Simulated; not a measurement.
# Li2Se: how the settings move a relaxation

How sensitive is a relaxation of Li2Se to its settings? A reference run comes first, then one run with altered input.

Program: an electronic-structure code. Level of theory: reference: DFT, PBEsol, PAW with the program's default frozen-core files, scalar-relativistic; relaxation of cell and atoms. These are calculated values, not measurements.

1 further run of the same task is left out (set aside as unsound or not needed). Runs told in other sessions of the task aren't counted.

## Step 1: The system as given

The structure is cubic, space group Fm-3m (No. 225). Conventional cell: a = 5.945 Å, b = 5.945 Å, c = 5.945 Å, α = 90.00°, β = 90.00°, γ = 90.00°. Around Li (site symmetry -43m) lie 4 Se at 2.57 Å. Se (site symmetry m-3m) is surrounded by 8 Li at 2.57 Å.

As a file:

```
Li Se
1.0
     0.00000    2.97238    2.97238
     2.97238    0.00000    2.97238
     2.97238    2.97238    0.00000
Li Se
2 1
Direct
  0.25000 0.25000 0.25000
  0.75000 0.75000 0.75000
  0.00000 0.00000 0.00000
```

## Step 2: Reference

File input.yaml:

```yaml
crystal:
  lattice:
    - [0.0, 2.97237618773, 2.97237618773]
    - [2.97237618773, 0.0, 2.97237618773]
    - [2.97237618773, 2.97237618773, 0.0]
  atoms:
    - { symbol: Li, position: [0.25, 0.25, 0.25] }
    - { symbol: Li, position: [0.75, 0.75, 0.75] }
    - { symbol: Se, position: [0.0, 0.0, 0.0] }
kpoints:
  mp_grid: { grid: [6, 6, 6] }
scf:
  occupations: { method: fixed }
hamiltonian:
  xc: pbesol
  pseudopotentials: { kind: paw }
relax:
  f_tol: 0.002
  max_steps: 80
  cell: { p_target: 5 }
output:
  forces: true
  stress: true
  write_density: true
  write_potential: true
  elf: true
  volumetric_format: npy
```

Started as:

```console
$ dft run input.yaml --threads 2 --pin off --max-ram 5120MiB --backend cpu --events-out ev --progress --plain --runs-dir out
```

From the output:

```text
[...]
Basis set: ecut = 420 eV, 965 PW (Γ), exchange–correlation on 60×60×60 points (8 copies of the dense FFT grid, shifted against one another)
[...]
k-points: 16 of 216
[...]
SCF iter   1: F=—  HF=-5833.976825 eV  |F-HF|=—  |Δ(HF+E_count)|=         —  Δρ=1.91e-3  dr2=1.39e-3  ethr=1.77e-3  ⟨swp⟩=3.9  Hψ=993  notcnv=0  defer=12
preconditioner: auto → none  [insulator: Δε(μ)=2.802 eV  Ē_g=10.458 eV  n_scr=14 (ndim 8)  ℏωp=14.5 eV  f_vac=0.047  ε∞_Penn≈2.9]
SCF iter   2: F=—  HF=-5833.975045 eV  |F-HF|=—  |Δ(HF+E_count)|=   1.78e-3  Δρ=8.28e-4  dr2=2.59e-4  ethr=6.30e-6  ⟨swp⟩=2.0  Hψ=501  notcnv=0  defer=27
[...]
relax step   1: F+E_penalty+E_count = -5833.97487395 eV  Δ(F+E_penalty+E_count) = +0.000e0 eV  max|allowed force component| = 9.252e-18 eV/Å  Δτ_max = 0.0000 Å  P = +0.009 GPa  Ω = 52.522 Å³  (7 SCF iters, dr2 threshold 1.00e-7 eV, accepted)
[...]
Basis set: ecut = 420 eV, 893 PW (Γ), exchange–correlation on 60×60×60 points (8 copies of the dense FFT grid, shifted against one another)
[...]
relax step   2: F+E_penalty+E_count = -5833.88164577 eV  Δ(F+E_penalty+E_count) = +9.323e-2 eV  max|allowed force component| = 8.172e-17 eV/Å  Δτ_max = 0.0000 Å  P = +5.465 GPa  Ω = 46.471 Å³  energy of the carried Pulay correction = +3.279e-4 eV  (5 SCF iters
[...]
Basis set: ecut = 420 eV, 941 PW (Γ), exchange–correlation on 60×60×60 points (8 copies of the dense FFT grid, shifted against one another)
[...]
relax step   3: F+E_penalty+E_count = -5833.89654994 eV  Δ(F+E_penalty+E_count) = -1.490e-2 eV  max|allowed force component| = 9.483e-17 eV/Å  Δτ_max = 0.0000 Å  P = +4.930 GPa  Ω = 46.931 Å³  energy of the carried Pulay correction = +3.005e-4 eV  (3 SCF iters
[...]
relax step   4: F+E_penalty+E_count = -5833.89466392 eV  Δ(F+E_penalty+E_count) = +1.886e-3 eV  max|allowed force component| = 9.329e-17 eV/Å  Δτ_max = 0.0000 Å  P = +4.999 GPa  Ω = 46.870 Å³  energy of the carried Pulay correction = +3.041e-4 eV  (3 SCF iters
[...]
SCF iter   4: F=—  HF=-5833.894342 eV  |F-HF|=—  |Δ(HF+E_count)|=   9.80e-9  Δρ=1.62e-6  dr2=2.67e-10  ethr=4.12e-11  ⟨swp⟩=2.0  Hψ=416  notcnv=0  defer=6
SCF iter   5: F=-5833.894342 eV  HF=-5833.894342 eV  |F-HF|=3.64e-12  |Δ(HF+E_count)|=  6.91e-10  Δρ=1.44e-7  dr2=2.51e-12  ethr=1.00e-12  ⟨swp⟩=4.6  Hψ=1299  notcnv=0
[...]
relax step   5: F+E_penalty+E_count = -5833.89434183 eV  Δ(F+E_penalty+E_count) = +3.221e-4 eV  max|allowed force component| = 7.941e-17 eV/Å  Δτ_max = 0.0000 Å  P = +5.000 GPa  Ω = 46.870 Å³  stress off target by 3.57e-4 GPa  SCF on the basis re-selected at t
[...]
SCF converged after 5 iterations
Free energy (F): -5833.894342 eV
[...]
E sigma→0 (E₀):  -5833.894342 eV
Fermi energy:    4.583052 eV
[...]
  P = ⅓ Tr σ = 4.9996 GPa (49.996 kbar)
[...]
--- Relaxed structure (4 steps of the walk, 4 accepted, 1 SCFs on fresh bases) ---
[...]
```

It took 0.94 s on 2 threads of AMD EPYC 9R45 (Zen 5), shared host; peak memory 0.38 GiB.

## Step 3: Changing settings: lower_state_search off, xc rpbe, ecutrho_ratio 9

input.yaml, as its differences from that of step 2:

```diff
@@ -13,4 +13,5 @@
   occupations: { method: fixed }
+  lower_state_search: "off"
 hamiltonian:
-  xc: pbesol
+  xc: rpbe
   pseudopotentials: { kind: paw }
@@ -27 +28,3 @@
   volumetric_format: npy
+basis:
+  ecutrho_ratio: 9
```

Started as:

```console
$ dft run input.yaml --threads 2 --pin off --max-ram 5120MiB --backend cpu --events-out ev --progress --plain --runs-dir out
```

Standard output:

```text
Engine: dft
Pseudopotentials: kind: paw
Pseudopotential: Li, paw, valence charge 3, recommended cutoff 420 eV (normal), Li.paw
Pseudopotential: Se, paw, valence charge 16, recommended cutoff 420 eV (normal), Se.paw
Functional definition: RPBE
  parameter kappa = 0.804
  parameter beta = 0.06672455060314922
  exchange = rpbe_x(kappa = kappa, mu = beta*pi^2/3)
  correlation = pbe_c(beta = beta)
Crystal: 3 atoms, lattice volume = 52.522 Å³
Basis set: ecut = 420 eV, 965 PW (Γ), exchange–correlation on 90×90×90 points (8 copies of the dense FFT grid, shifted against one another)
Bands: 15, of which v1, the nominal top of the filled ones, is band 11 counted from 1 (10 counted from 0)
Symmetry: 48 space group operations
Space group: Fm-3m (ITA 225), of the structure as read, at distance tolerance 3.7e-5 Å
k-points: 16 of 216
Non-local potential: Li, projectors of the file, l = 0: 3, l = 1: 2, l = 2: 1
Non-local potential: Se, projectors of the file, l = 0: 2, l = 1: 2, l = 2: 3, l = 3: 1
PAW form: soft (Blöchl's): semilocal exchange-correlation on the pseudo side does not see the compensation charge
PAW frozen core: Se, regenerated for the run's functional, and the local potential with it (the file was generated under x = pbe(κ = 0.804, μ = 0.2195149727645171), c = pbe(β = 0.06672455060314922))
PAW one-centre angular grid: Li, 110 points (default); XC on 64 Gauss nodes
PAW one-centre angular grid: Se, 590 points (default); XC on 64 Gauss nodes
Initial density: superposition of atomic densities (neutral atoms: chi_scale 0, normalization atom), corrected by the library's trained network
Initial wavefunctions: pseudopotential atomic-orbital guess
Functional: x = rpbe, c = pbe(β = 0.06672455060314922)
SCF iter   1: F=—  HF=-5889.729353 eV  |F-HF|=—  |Δ(HF+E_count)|=         —  Δρ=1.88e-3  dr2=1.91e-3  ethr=1.77e-3  ⟨swp⟩=4.2  Hψ=1016  notcnv=0  defer=9
preconditioner: auto → none  [insulator: Δε(μ)=3.106 eV  Ē_g=10.621 eV  n_scr=14 (ndim 8)  ℏωp=14.5 eV  f_vac=0.044  ε∞_Penn≈2.9]
SCF iter   2: F=—  HF=-5889.728406 eV  |F-HF|=—  |Δ(HF+E_count)|=   9.47e-4  Δρ=1.12e-3  dr2=3.22e-4  ethr=8.67e-6  ⟨swp⟩=2.0  Hψ=581  notcnv=0  defer=27
SCF iter   3: F=—  HF=-5889.728278 eV  |F-HF|=—  |Δ(HF+E_count)|=   1.28e-4  Δρ=4.18e-4  dr2=5.69e-5  ethr=1.46e-6  ⟨swp⟩=2.0  Hψ=453  notcnv=0  defer=27
SCF iter   4: F=—  HF=-5889.728279 eV  |F-HF|=—  |Δ(HF+E_count)|=   8.03e-7  Δρ=5.66e-5  dr2=3.19e-6  ethr=2.59e-7  ⟨swp⟩=2.0  Hψ=343  notcnv=0  defer=9
SCF iter   5: F=—  HF=-5889.728279 eV  |F-HF|=—  |Δ(HF+E_count)|=   1.99e-7  Δρ=1.66e-5  dr2=1.52e-7  ethr=1.45e-8  ⟨swp⟩=2.4  Hψ=392  notcnv=0  defer=30
SCF iter   6: F=-5889.728279 eV  HF=-5889.728279 eV  |F-HF|=8.47e-9  |Δ(HF+E_count)|=   3.81e-9  Δρ=4.51e-6  dr2=1.30e-8  ethr=4.55e-10  ⟨swp⟩=6.8  Hψ=1126  notcnv=0
SCF 1 converged in 6 iterations: F = -5889.728279 eV  dr2 = 1.30e-8
relax step   1: F+E_penalty+E_count = -5889.72827915 eV  Δ(F+E_penalty+E_count) = +0.000e0 eV  max|allowed force component| = 9.252e-18 eV/Å  Δτ_max = 0.0000 Å  P = +2.591 GPa  Ω = 52.522 Å³  (6 SCF iters, dr2 threshold 1.00e-7 eV, accepted)
Crystal: 3 atoms, lattice volume = 49.539 Å³
Basis set: ecut = 420 eV, 941 PW (Γ), exchange–correlation on 90×90×90 points (8 copies of the dense FFT grid, shifted against one another)
Initial density: handed on by an earlier stage of this run
Initial wavefunctions: those handed on with the density
iter 1 solved again at ethr=3.80e-6 eV; its pass at ethr=3.10e-3 eV (dr2=8.37e-4 eV) is discarded
SCF iter   1: F=—  HF=-5889.656761 eV  |F-HF|=—  |Δ(HF+E_count)|=         —  Δρ=1.27e-3  dr2=8.39e-4  ethr=3.80e-6  ⟨swp⟩=1.1  Hψ=1352  notcnv=0  defer=5
preconditioner: auto → none  [insulator: Δε(μ)=2.989 eV  Ē_g=10.859 eV  n_scr=14 (ndim 8)  ℏωp=14.9 eV  f_vac=0.031  ε∞_Penn≈2.9]
SCF iter   2: F=—  HF=-5889.656340 eV  |F-HF|=—  |Δ(HF+E_count)|=   4.21e-4  Δρ=5.56e-4  dr2=2.07e-4  ethr=3.80e-6  ⟨swp⟩=2.0  Hψ=322  notcnv=0  defer=27
SCF iter   3: F=—  HF=-5889.656391 eV  |F-HF|=—  |Δ(HF+E_count)|=   5.12e-5  Δρ=1.82e-4  dr2=1.60e-5  ethr=9.42e-7  ⟨swp⟩=2.0  Hψ=341  notcnv=0  defer=27
SCF iter   4: F=—  HF=-5889.656405 eV  |F-HF|=—  |Δ(HF+E_count)|=   1.38e-5  Δρ=3.18e-5  dr2=9.18e-7  ethr=7.26e-8  ⟨swp⟩=2.0  Hψ=434  notcnv=0  defer=27
SCF iter   5: F=-5889.656407 eV  HF=-5889.656407 eV  |F-HF|=2.13e-7  |Δ(HF+E_count)|=   1.57e-6  Δρ=1.27e-5  dr2=6.73e-8  ethr=1.36e-9  ⟨swp⟩=7.7  Hψ=1602  notcnv=0
SCF 2 converged in 5 iterations: F = -5889.656407 eV  dr2 = 6.73e-8
relax step   2: F+E_penalty+E_count = -5889.65640694 eV  Δ(F+E_penalty+E_count) = +7.187e-2 eV  max|allowed force component| = 7.710e-17 eV/Å  Δτ_max = 0.0000 Å  P = +5.256 GPa  Ω = 49.539 Å³  energy of the carried Pulay correction = +5.879e-5 eV  (5 SCF iters, dr2 threshold 3.00e-7 eV, accepted)
Crystal: 3 atoms, lattice volume = 49.811 Å³
iter 1 solved again at ethr=2.96e-8 eV; its pass at ethr=3.10e-3 eV (dr2=6.51e-6 eV) is discarded
SCF iter   1: F=—  HF=-5889.665084 eV  |F-HF|=—  |Δ(HF+E_count)|=         —  Δρ=1.13e-4  dr2=6.63e-6  ethr=2.96e-8  ⟨swp⟩=2.0  Hψ=1283  notcnv=0  defer=2
preconditioner: auto → none  [insulator: Δε(μ)=3.048 eV  Ē_g=10.859 eV  n_scr=14 (ndim 8)  ℏωp=14.9 eV  f_vac=0.042  ε∞_Penn≈2.9]
SCF iter   2: F=—  HF=-5889.665080 eV  |F-HF|=—  |Δ(HF+E_count)|=   4.31e-6  Δρ=5.10e-5  dr2=1.67e-6  ethr=2.96e-8  ⟨swp⟩=1.9  Hψ=281  notcnv=0  defer=5
SCF iter   3: F=-5889.665080 eV  HF=-5889.665080 eV  |F-HF|=7.62e-9  |Δ(HF+E_count)|=   3.88e-7  Δρ=1.55e-5  dr2=1.13e-7  ethr=7.45e-10  ⟨swp⟩=5.2  Hψ=1305  notcnv=0
SCF 3 converged in 3 iterations: F = -5889.665080 eV  dr2 = 1.13e-7
relax step   3: F+E_penalty+E_count = -5889.66507965 eV  Δ(F+E_penalty+E_count) = -8.673e-3 eV  max|allowed force component| = 4.472e-17 eV/Å  Δτ_max = 0.0000 Å  P = +4.982 GPa  Ω = 49.811 Å³  energy of the carried Pulay correction = +5.329e-5 eV  (3 SCF iters, dr2 threshold 1.64e-7 eV, accepted)
Initial wavefunctions: pseudopotential atomic-orbital guess (no wavefunctions were taken with the density)
iter 1 solved again at ethr=3.71e-7 eV; its pass at ethr=3.10e-3 eV (dr2=8.16e-5 eV) is discarded
SCF iter   1: F=—  HF=-5889.665012 eV  |F-HF|=—  |Δ(HF+E_count)|=         —  Δρ=1.90e-5  dr2=1.13e-7  ethr=3.71e-7  ⟨swp⟩=2.0  Hψ=1540  notcnv=0  defer=22
preconditioner: auto → none  [insulator: Δε(μ)=3.044 eV  Ē_g=10.857 eV  n_scr=14 (ndim 8)  ℏωp=14.9 eV  f_vac=0.041  ε∞_Penn≈2.9]
SCF iter   2: F=—  HF=-5889.665014 eV  |F-HF|=—  |Δ(HF+E_count)|=   2.17e-6  Δρ=8.21e-6  dr2=3.18e-8  ethr=5.13e-10  ⟨swp⟩=2.0  Hψ=416  notcnv=0  defer=8
SCF iter   3: F=—  HF=-5889.665014 eV  |F-HF|=—  |Δ(HF+E_count)|=   5.30e-8  Δρ=4.35e-6  dr2=6.48e-9  ethr=1.44e-10  ⟨swp⟩=2.0  Hψ=304  notcnv=0  defer=8
SCF iter   4: F=—  HF=-5889.665014 eV  |F-HF|=—  |Δ(HF+E_count)|=   2.14e-8  Δρ=4.63e-7  dr2=1.78e-10  ethr=2.94e-11  ⟨swp⟩=2.0  Hψ=304  notcnv=0  defer=8
SCF iter   5: F=-5889.665014 eV  HF=-5889.665014 eV  |F-HF|=2.09e-11  |Δ(HF+E_count)|=  5.96e-10  Δρ=1.02e-7  dr2=3.48e-12  ethr=1.00e-12  ⟨swp⟩=7.2  Hψ=1161  notcnv=0
SCF 4 converged in 5 iterations: F = -5889.665014 eV  dr2 = 3.48e-12
relax step   4: F+E_penalty+E_count = -5889.66501406 eV  Δ(F+E_penalty+E_count) = +6.560e-5 eV  max|allowed force component| = 5.705e-17 eV/Å  Δτ_max = 0.0000 Å  P = +4.983 GPa  Ω = 49.811 Å³  stress off target by 1.66e-2 GPa  SCF on the basis re-selected at this cell (its energy is not comparable with the rows above)  (5 SCF iters)
basis re-selected at this cell: Δ(F+E_penalty+E_count) = +6.560e-5 eV, ΔP = +0.002 GPa vs the last step (what re-selecting the basis moved, of the pressure what is left beyond the Pulay correction that the steps carried, after the strain that the cell walked since its last selection, with what the two solves' SCF thresholds leave and, on support functions, any second-order correction that the steps lacked; it is no measure of the basis error at this ecutwfc). This SCF's stress stands 1.66e-2 GPa from its target on what of the cell is left free (relax.cell.stress_tol is 5.00e-2 GPa) and its largest allowed force component is 5.71e-17 eV/Å (relax.f_tol is 2.00e-3 eV/Å): within both
SCF converged after 5 iterations
Free energy (F): -5889.665014 eV
Harris-Foulkes:  -5889.665014 eV  (|F-HF|=2.09e-11)
Internal energy: -5889.665014 eV  (E = F + TS)
E sigma→0 (E₀):  -5889.665014 eV
Fermi energy:    4.207717 eV
--- Per-component energies (eV) ---
  E_band       = -573.669034
  E_kinetic    = 165.975925
  E_local      = -2938.079308  (includes V_loc(G=0)·N_el)
  E_nonlocal   = -664.740688
  E_hartree    = 1397.633966
  E_xc         = -128.258289
  E_vxc        = -128.800037  (∫ρ·V_xc dr)
  E_paw        = -1959.350692  (= ΣΔE_a)
  E_vpaw       = 196.707197  (= ΣTr[D̂ρ^β])
  E_aug_tail   = -0.000015  (compensation charges beyond the density's cutoff)
  E_ewald      = -1762.571315
  E_core_change = -0.274599  (= ΣΔE_core)
  E_smearing   = -0.000000  (= −TS)
  E_closure    = 0.000000  (closes the sum)
  Σ components = -5889.665014   (vs F -5889.665014, Δ=0.00e0)
--- Forces (eV/Å), atoms counted from 1 ---
  atom   1  Li    -0.00000000     0.00000000     0.00000000
  atom   2  Li     0.00000000    -0.00000000    -0.00000000
  atom   3  Se    -0.00000000     0.00000000     0.00000000
  max |Σ_I F_I| component: 2.08e-17 eV/Å
--- Stress (GPa, compression-positive) ---
        4.983376      -0.000000      -0.000000
       -0.000000       4.983376      -0.000000
       -0.000000      -0.000000       4.983376
  P = ⅓ Tr σ = 4.9834 GPa (49.834 kbar)
--- Band table (eV; the first three rows and the last of 16) ---
  k-point 0: bands = ["-41.3606", "-41.3606", "-41.3606", "-41.3555", "-41.3555", "-40.5658", "-40.5336", "-7.3814", "4.2077", "4.2077", "4.2077", "8.1173", "9.9766", "9.9766", "9.9766"]
  k-point 1: bands = ["-41.3611", "-41.3606", "-41.3606", "-41.3555", "-41.3555", "-40.5635", "-40.5352", "-7.2834", "3.1114", "4.0362", "4.0362", "8.8210", "10.3688", "10.3688", "10.7426"]
  k-point 2: bands = ["-41.3620", "-41.3605", "-41.3605", "-41.3554", "-41.3554", "-40.5569", "-40.5400", "-7.0684", "1.6436", "3.7483", "3.7483", "9.4991", "10.5013", "10.5013", "12.1376"]
  k-point 15: bands = ["-41.3625", "-41.3611", "-41.3603", "-41.3555", "-41.3554", "-40.5509", "-40.5441", "-6.8122", "1.9375", "2.3433", "2.3658", "8.6262", "11.5893", "12.2171", "13.9525"]
--- Relaxed structure (3 steps of the walk, 3 accepted, 1 SCFs on fresh bases) ---
  F+E_penalty+E_count = -5889.66501406 eV   max|allowed force component| = 5.705e-17 eV/Å   (the final SCF, on the basis selected at the relaxed cell)
  cell:  # Å, volume = 49.8112 Å³
    - [1.019074406579118e-33, 2.9203323640784835, 2.9203323640784835]
    - [2.9203323640784835, -9.999667614557595e-34, 2.9203323640784835]
    - [2.9203323640784835, 2.9203323640784835, -6.942444394820242e-34]
  atoms:
    - { symbol: Li, position: [0.25, 0.25, 0.25] }
    - { symbol: Li, position: [0.75, 0.75, 0.75] }
    - { symbol: Se, position: [-6.293820021540881e-34, 6.89676685470369e-34, 3.546812248064057e-34] }
```

Run time: 1.1 s. Hardware: 2 threads of AMD EPYC 9R45 (Zen 5), shared host; peak memory 0.44 GiB.

After a change of functional the difference of the totals has no physical meaning; the gap on the mesh goes from 2.69 to 3.04 eV and the final volume goes from 46.87 to 49.81 Å³. The search for lower states and numerical grids changed too.

## Step 4: Comparison

```tsv
run	ending	energy change	pressure (GPa)	gap (eV)	force (eV/Å)	cycles	time
reference	converged	-	5.0	2.69	0.00	23	0.94 s
1: lower_state_search off, xc rpbe, ecutrho_ratio 9	converged	not comparable	5.0	3.04	0.00	19	1.1 s
```

What this shows: A change of functional puts the total energy on another scale; the gap on the mesh goes from 2.69 to 3.04 eV and the final volume goes from 46.87 to 49.81 Å³. The search for lower states and numerical grids changed too.

These are semilocal Kohn-Sham gaps, which aren't the measured quantity. Such gaps usually fall short of the measured ones.
